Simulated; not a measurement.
**SbS2NCl6: one candidate structure**

Aim: relax SbS2NCl6 from this start, structure reported for this formula (Immm, No. 71), and see where it ends.

Program: an electronic-structure code. Level of theory: DFT PBE, scalar-relativistic, plane waves, PAW. These are calculated values, not measurements.

**1. The structure to begin with**

The structure is orthorhombic, space group Immm (No. 71). The conventional cell has a = 7.070 Å, b = 7.976 Å, c = 9.299 Å, α = 90.00°, β = 90.00°, γ = 90.00°. Around Sb (site symmetry mmm) lie 6 Cl at 2.35 to 2.36 Å. S (site symmetry m2m) has 1 N at 1.46 Å in its first shell of neighbours. Around N (site symmetry mmm) lie 2 S at 1.46 Å. Around Cl (site symmetry m2m) lie 1 Sb at 2.35 Å. Cl (site symmetry m) has 1 Sb at 2.36 Å in its first shell of neighbours.

Structure file:

```cif
data_structure
_symmetry_space_group_name_H-M 'Immm'
_symmetry_Int_Tables_number 71
_cell_length_a 7.0700
_cell_length_b 7.9760
_cell_length_c 9.2990
_cell_angle_alpha 90.000
_cell_angle_beta 90.000
_cell_angle_gamma 90.000
_cell_volume 524.37
loop_
_atom_site_label
_atom_site_type_symbol
_atom_site_symmetry_multiplicity
_atom_site_Wyckoff_symbol
_atom_site_fract_x
_atom_site_fract_y
_atom_site_fract_z
_atom_site_occupancy
Sb1 Sb 2 a 0.00000 0.00000 0.00000 1
S1 S 4 h 0.00000 0.81660 0.50000 1
N1 N 2 c 0.00000 0.00000 0.50000 1
Cl1 Cl 4 g 0.50000 0.20530 0.50000 1
Cl2 Cl 8 m 0.76110 0.00000 0.82220 1
```

**2. Quick check of gap, pressure and forces**

Input file input.yaml:

```yaml
crystal:
  lattice:
    - [-3.535, 3.988, 4.6495]
    - [3.535, -3.988, 4.6495]
    - [3.535, 3.988, -4.6495]
  atoms:
    - { symbol: Sb, position: [0.0, 0.0, 0.0] }
    - { symbol: S, position: [0.3166, 0.5, 0.8166] }
    - { symbol: S, position: [0.6834, 0.5, 0.1834] }
    - { symbol: "N", position: [0.5, 0.5, 0.0] }
    - { symbol: Cl, position: [0.7053, 0.0, 0.7053] }
    - { symbol: Cl, position: [0.2947, 0.0, 0.2947] }
    - { symbol: Cl, position: [0.8222, 0.5833, 0.7611] }
    - { symbol: Cl, position: [0.1778, 0.9389, 0.7611] }
    - { symbol: Cl, position: [0.8222, 0.0611, 0.2389] }
    - { symbol: Cl, position: [0.1778, 0.4167, 0.2389] }
basis:
  ecutwfc: 420
kpoints:
  mp_grid: { grid: [4, 4, 4] }
hamiltonian:
  xc: pbe
scf:
  occupations: { method: gaussian, width: 0.1 }
  lower_state_search: "off"
output:
  forces: true
  stress: true
  eigenvalues: true
```

On the command line:

```
$ dft run input.yaml --threads 1 --pin off --max-ram 2560MiB --backend cpu --events-out ev --progress --plain --runs-dir out
```

What it wrote:

```text
Warning: RAYON_NUM_THREADS=1 ignored (pool sized by the plan → 1); use --threads N
Engine: dft, aarch64-unknown-linux-gnu
Pseudopotentials: kind: paw
Pseudopotential: Sb, paw, valence charge 15, recommended cutoff 420 eV (normal), Sb.paw
Pseudopotential: S, paw, valence charge 6, recommended cutoff 420 eV (normal), S.paw
Pseudopotential: N, paw, valence charge 5, recommended cutoff 420 eV (normal), N.paw
Pseudopotential: Cl, paw, valence charge 7, recommended cutoff 420 eV (normal), Cl.paw
Functional definition: PBE
  parameter kappa = 0.804
  parameter beta = 0.06672455060314922
  exchange = pbe_x(kappa = kappa, mu = beta*pi^2/3)
  correlation = pbe_c(beta = beta)
Crystal: 10 atoms, lattice volume = 262.187 Å³
Basis set: ecut = 420 eV, 5125 PW (Γ), exchange–correlation on 96×96×96 points (8 copies of the dense FFT grid, shifted against one another)
Bands: 47, of which v1, the nominal top of the filled ones, is band 37 counted from 1 (36 counted from 0)
Symmetry: 8 space group operations
Space group: Immm (ITA 71), of the structure as read, at distance tolerance 6.4e-5 Å
k-points: 18 of 64
Non-local potential: Sb, projectors of the file, l = 0: 2, l = 1: 2, l = 2: 2, l = 3: 2
Non-local potential: S, projectors of the file, l = 0: 2, l = 1: 2, l = 2: 2
Non-local potential: N, projectors of the file, l = 0: 2, l = 1: 2, l = 2: 1
Non-local potential: Cl, projectors of the file, l = 0: 2, l = 1: 2, l = 2: 2
PAW form: soft (Blöchl's): semilocal exchange-correlation on the pseudo side does not see the compensation charge
PAW one-centre angular grid: Sb, 590 points (default); XC on 64 Gauss nodes
PAW one-centre angular grid: S, 110 points (default); XC on 64 Gauss nodes
PAW one-centre angular grid: N, 110 points (default); XC on 64 Gauss nodes
PAW one-centre angular grid: Cl, 110 points (default); XC on 64 Gauss nodes
Initial density: superposition of atomic densities (neutral atoms: chi_scale 0, normalization atom), corrected by the library's trained network
Initial wavefunctions: pseudopotential atomic-orbital guess
Functional: x = pbe(κ = 0.804, μ = 0.2195149727645171), c = pbe(β = 0.06672455060314922)
SCF iter   1: F=—  HF=-15152.592385 eV  |F-HF|=—  |Δ(HF+E_count)|=         —  Δρ=1.15e-3  dr2=2.07e-3  ethr=1.77e-3  ⟨swp⟩=10.4  Hψ=4638  notcnv=0  defer=25
preconditioner: auto → Resta (q_TF=auto, 2.210 Å⁻¹)  ε∞=3.8  [insulator: Δε(μ)=1.884 eV  Ē_g=10.778 eV  σ=0.100 eV  W_gap=1.00  n_scr=50 (ndim 8)  ℏωp=18.1 eV  f_vac=0.061  D(μ)=0.00/eV (n_scr^D=0)  ε∞_Penn≈3.8]
SCF iter   2: F=—  HF=-15152.585127 eV  |F-HF|=—  |Δ(HF+E_count)|=   7.26e-3  Δρ=7.57e-4  dr2=1.40e-3  ethr=2.79e-6  ⟨swp⟩=2.7  Hψ=1570  notcnv=0  defer=27
SCF iter   3: F=—  HF=-15152.585133 eV  |F-HF|=—  |Δ(HF+E_count)|=   5.42e-6  Δρ=3.68e-4  dr2=1.79e-4  ethr=1.89e-6  ⟨swp⟩=2.0  Hψ=1034  notcnv=0  defer=12
automatic band count: iteration 3 solves 46 bands in place of 47: the levels show a gap, and the empty bands left out lie too high to hold charge; the band table lists the bands solved (type scf.n_extra_bands for more)
SCF iter   4: F=—  HF=-15152.585754 eV  |F-HF|=—  |Δ(HF+E_count)|=   6.21e-4  Δρ=9.93e-5  dr2=2.51e-5  ethr=2.42e-7  ⟨swp⟩=2.0  Hψ=1476  notcnv=0  defer=12
SCF iter   5: F=—  HF=-15152.585730 eV  |F-HF|=—  |Δ(HF+E_count)|=   2.36e-5  Δρ=5.11e-5  dr2=7.58e-6  ethr=3.39e-8  ⟨swp⟩=2.7  Hψ=1414  notcnv=0  defer=12
SCF iter   6: F=—  HF=-15152.585731 eV  |F-HF|=—  |Δ(HF+E_count)|=   5.37e-7  Δρ=7.35e-6  dr2=2.45e-7  ethr=1.02e-8  ⟨swp⟩=2.3  Hψ=1430  notcnv=0  defer=12
SCF iter   7: F=-15152.585731 eV  HF=-15152.585731 eV  |F-HF|=3.36e-8  |Δ(HF+E_count)|=   7.19e-8  Δρ=4.15e-6  dr2=6.09e-8  ethr=1.35e-10  ⟨swp⟩=11.7  Hψ=3763  notcnv=0
SCF 1 converged in 7 iterations: F = -15152.585731 eV  dr2 = 6.09e-8
SCF converged after 7 iterations
Free energy (F): -15152.585731 eV
Harris-Foulkes:  -15152.585731 eV  (|F-HF|=3.36e-8)
Internal energy: -15152.585731 eV  (E = F + TS)
E sigma→0 (E₀):  -15152.585731 eV
Fermi energy:    2.663243 eV
--- Per-component energies (eV) ---
  E_band       = -528.429246
  E_kinetic    = 1517.489643
  E_local      = -5010.788728  (includes V_loc(G=0)·N_el)
  E_nonlocal   = 645.945378
  E_hartree    = 1953.247843
  E_xc         = -1029.616321
  E_vxc        = -1071.678512  (∫ρ·V_xc dr)
  E_paw        = -9865.816305  (= ΣΔE_a)
  E_vpaw       = -515.893803  (= ΣTr[D̂ρ^β])
  E_aug_tail   = 0.000646  (compensation charges beyond the density's cutoff)
  E_ewald      = -3363.047888
  E_smearing   = -0.000000  (= −TS)
  E_closure    = 0.000000  (closes the sum)
  Σ components = -15152.585731   (vs F -15152.585731, Δ=0.00e0)
--- Forces (eV/Å), atoms counted from 1 ---
  atom   1  Sb     0.00000000     0.00000000    -0.00000000
  atom   2  S      0.00000000    -2.68949222     0.00000000
  atom   3  S      0.00000000     2.68949222     0.00000000
  atom   4  N      0.00000000     0.00000000     0.00000000
  atom   5  Cl     0.00000000    -0.71330802     0.00000000
  atom   6  Cl     0.00000000     0.71330802     0.00000000
  atom   7  Cl    -0.51151458     0.00000000    -0.49350056
  atom   8  Cl    -0.51151458    -0.00000000     0.49350056
  atom   9  Cl     0.51151458    -0.00000000    -0.49350056
  atom  10  Cl     0.51151458     0.00000000     0.49350056
  max |Σ_I F_I| component: 1.09e-16 eV/Å
--- Stress (GPa, compression-positive) ---
        2.989990       0.000000       0.000000
        0.000000       7.695321       0.000000
        0.000000       0.000000       3.145336
  P = ⅓ Tr σ = 4.6102 GPa (46.102 kbar)
--- Band table (eV; the first three rows and the last of 18) ---
  k-point 0: bands = ["-27.3136", "-27.3116", "-27.2304", "-27.2242", "-27.2238", "-18.5467", "-13.7619", "-13.3172", "-11.9073", "-11.9016", "-11.8257", "-11.3851", "-11.3756", "-6.6839", "-6.2381", "-4.5090", "-4.3106", "-4.2793", "-2.5188", "-2.2732", "-1.9924", "-0.9846", "-0.8155", "-0.5206", "-0.0136", "0.3292", "0.5860", "0.7070", "0.7646", "0.8502", "0.9988", "1.0349", "1.0483", "1.1306", "1.4481", "1.5448", "1.7205", "3.6077", "3.8164", "3.9836", "7.2275", "7.3221", "7.8654", "8.6100", "8.7389", "9.4852"]
  k-point 1: bands = ["-27.3136", "-27.3116", "-27.2304", "-27.2242", "-27.2238", "-18.5464", "-13.7661", "-13.2720", "-11.9575", "-11.8933", "-11.8933", "-11.3990", "-11.3318", "-6.6149", "-6.1714", "-4.5268", "-4.2776", "-4.2699", "-2.3874", "-2.3512", "-2.2710", "-0.6617", "-0.6318", "-0.3992", "0.1343", "0.2405", "0.3831", "0.4390", "0.6789", "0.8009", "0.9171", "0.9323", "1.0515", "1.1697", "1.2987", "1.3807", "1.5842", "3.8175", "3.8367", "4.0841", "7.3035", "7.8134", "7.8446", "8.2796", "8.9492", "9.4085"]
  k-point 2: bands = ["-27.3136", "-27.3116", "-27.2304", "-27.2242", "-27.2238", "-18.5460", "-13.7649", "-13.2321", "-12.0345", "-11.9286", "-11.8779", "-11.4236", "-11.2873", "-6.6016", "-6.0328", "-4.5430", "-4.2612", "-4.2487", "-2.6661", "-2.3202", "-2.1339", "-0.5537", "-0.4192", "-0.2799", "0.1663", "0.3928", "0.3987", "0.4520", "0.5144", "0.5550", "0.6906", "0.8770", "0.8935", "1.0642", "1.2483", "1.2581", "1.4588", "3.7564", "3.8153", "4.5899", "7.3170", "7.5086", "8.1497", "8.4240", "8.9041", "9.6711"]
  k-point 17: bands = ["-27.3136", "-27.3116", "-27.2304", "-27.2242", "-27.2238", "-18.5459", "-13.7636", "-13.2477", "-11.9560", "-11.9405", "-11.8291", "-11.4866", "-11.3356", "-6.6383", "-6.0980", "-4.5323", "-4.2574", "-4.2441", "-2.3205", "-2.2211", "-1.9652", "-0.6024", "-0.4817", "-0.4456", "0.0937", "0.3226", "0.4128", "0.4544", "0.4559", "0.5369", "0.5867", "0.7736", "0.8452", "0.9674", "1.3089", "1.3969", "1.5594", "3.6793", "3.9245", "4.0434", "6.7937", "8.0183", "8.5232", "8.6116", "9.0324", "10.0384"]
```

Wall time 13 s (1 thread of Arm Neoverse V1, shared host); peak memory 0.55 GiB.

Read-out: pressure 4.6 GPa, largest force 2.69 eV/Å, gap on this mesh 1.89 eV. With stress or forces this large, a rough relaxation on a coarse mesh goes ahead of the careful one.

(Part 1 of 3 ends here.)
